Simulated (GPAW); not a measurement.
InP, 4 atoms in the cell. The structure is hexagonal, space group P6_3mc (No. 186). The conventional cell has a = 4.168 Å, b = 4.168 Å, c = 6.840 Å, α = 90.00°, β = 90.00°, γ = 120.00°. Around In (site symmetry 3m) lie 4 P at 2.55 to 2.56 Å. P (site symmetry 3m) has 4 In at 2.55 to 2.56 Å as nearest neighbours. Measurements of this composition are mostly on another form, of space group No. 216.

* Program: GPAW 26.7.0
* Task: relaxation of cell and atoms
* Functional: PBE
* Dispersion: D4
* Potentials or basis: GPAW PAW data sets (gpaw-data 1.2.1)
* Cutoff: 600 eV
* Basis: pw
* k mesh: 5 × 5 × 3
* Occupations: fermi-dirac, width 0.05 eV
* Spin: no spin polarisation
* Target pressure: -1 GPa
* Maxiter: 150
* Optimizer: LBFGS
* Fmax: 0.01 eV/Å
* Max steps: 40
* Target pressure: -1 GPa

Potentials or basis: GPAW PAW data sets (gpaw-data 1.2.1), pw.

Launch:

```console
$ OMP_NUM_THREADS=1 python run.py
```

Hardware: 1 thread of Arm Neoverse V2 (shared host).

Task: Estimate the wall time of this run.

Result: It took 96 s on 1 thread of Arm Neoverse V2, on a shared host, peak memory 0.27 GiB. Counts: scf iterations 33, plane waves 3441, bands 31, k points 12, ion steps 4.
